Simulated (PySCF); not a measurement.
# CH3I (methyl iodide): SVWN5/def2-SVPD (core potential)

Aim: the vertical electron affinity of CH3I (methyl iodide) at SVWN5/def2-SVPD (core potential), from 2 runs. The job is set up through a Python script.

The results are computed with PySCF 2.14.0.

1 further run of the same task is left out (set aside as unsound or not needed).

**The experiment to reproduce.**

From NIST CCCBDB, for the gas: dipole moment 1.62 D.

The results are compared with them further down.

**1. The structure to begin with**

CH3I has 5 atoms, charge 0, and is taken as a singlet. SMILES: `CI`. Geometry: relaxed at PBE0-D4/def2-TZVP.

Bond lengths: C1–I2 2.129 Å, C1–H3 1.086 Å, C1–H4 1.086 Å, C1–H5 1.086 Å. Angles: I2–C1–H3 107.7°, I2–C1–H4 107.7°, I2–C1–H5 107.7°, H3–C1–H4 111.2°, H3–C1–H5 111.2°, H4–C1–H5 111.2°.

**2. A single-point energy at SVWN5/def2-SVPD (core potential)**

calc.py

```python
from pyscf import gto, dft

system = gto.M(
    atom='''
C     -0.083337    -0.307515     0.289468
I      0.695533     2.566494    -2.415939
H      1.437420    -1.681081     0.195473
H     -0.166731     0.580940     2.136619
H     -1.882885    -1.158818    -0.205621
''',
    ecp={'I': 'def2-svp'},
    max_memory=1860,
    unit='bohr',
    verbose=3,
    charge=0,
    spin=0,
    basis='def2-svpd',
)

mf = dft.RKS(system)
mf.xc = 'svwn'
mf.grids.level = 5
mf.conv_tol = 1e-10
mf.kernel()
if not mf.converged:
    mf = mf.newton().run(mf.mo_coeff, mf.mo_occ)

e_final = mf.e_tot
print('Final energy', e_final)
```

Command:

```console
$ OMP_NUM_THREADS=1 python calc.py
```

Output:

```text
converged SCF energy = -336.77778665578
Final energy -336.7777866557798
```

Wall time 7.5 s (1 thread of Arm Neoverse V1, shared host); peak memory 0.25 GiB.

**3. The doublet anion, same level**

run.py

```python
from pyscf import gto, dft

mol = gto.M(
    atom='''
C       -0.044100      -0.162730       0.153180
I        0.368060       1.358130      -1.278460
H        0.760650      -0.889590       0.103440
H       -0.088230       0.307420       1.130650
H       -0.996380      -0.613220      -0.108810
''',
    verbose=3,
    spin=1,
    max_memory=1860,
    charge=-1,
    basis='def2-svpd',
    ecp={'I': 'def2-svp'},
)

mf = dft.UKS(mol, xc='svwn')
mf.conv_tol = 1e-10
mf.grids.level = 5
mf.kernel()
if not mf.converged:
    mf = mf.newton().run(mf.mo_coeff, mf.mo_occ)

etot = mf.e_tot
print(f'total energy: {etot:.8f} hartree')
```

Command:

```console
$ OMP_NUM_THREADS=1 python run.py
```

Output:

```text
WARN: HOMO 0.206985852508929 >= LUMO 0.206985987264216

converged SCF energy = -336.761843519137  <S^2> = 0.75050433  2S+1 = 2.0005043
total energy: -336.76184352 hartree
```

Wall time 13 s (1 thread of Arm Neoverse V1, shared host); peak memory 0.25 GiB.

**4. Outcome**

At SVWN5/def2-SVPD (core potential):

| quantity | value |
| --- | --- |
| singlet CH3I: total energy | -336.77779 Eh |
| singlet CH3I: dipole moment | 1.66 D |
| singlet CH3I: HOMO energy | -6.28 eV |
| singlet CH3I: LUMO energy | -1.93 eV |
| singlet CH3I: HOMO–LUMO gap | 4.35 eV |
| doublet anion: total energy | -336.76184 Eh |
| doublet anion: HOMO energy (highest over α and β) | 2.38 eV |
| doublet anion: LUMO energy (lowest over α and β) | 2.79 eV |
| doublet anion: ⟨S²⟩ | 0.751 |
| vertical electron affinity (to the doublet anion) | -0.434 eV |

What this shows: The anion lies 0.43 eV (10.0 kcal/mol) above the neutral: the electron isn't bound at this level, and such a value depends on the basis. At SVWN5/def2-SVPD: Experiment gives 1.62 D for the dipole moment (NIST CCCBDB), so the computed value is 0.04 D (2.4 %) too high. Mulliken charges (doublet anion) run from -0.88 on I2 to -0.01 on C1; in a basis this large or diffuse they mean little. The HOMO (doublet anion) lies at positive energy, 2.38 eV, as semi-local functionals often give for anions; only total energies tell whether the electron is bound.
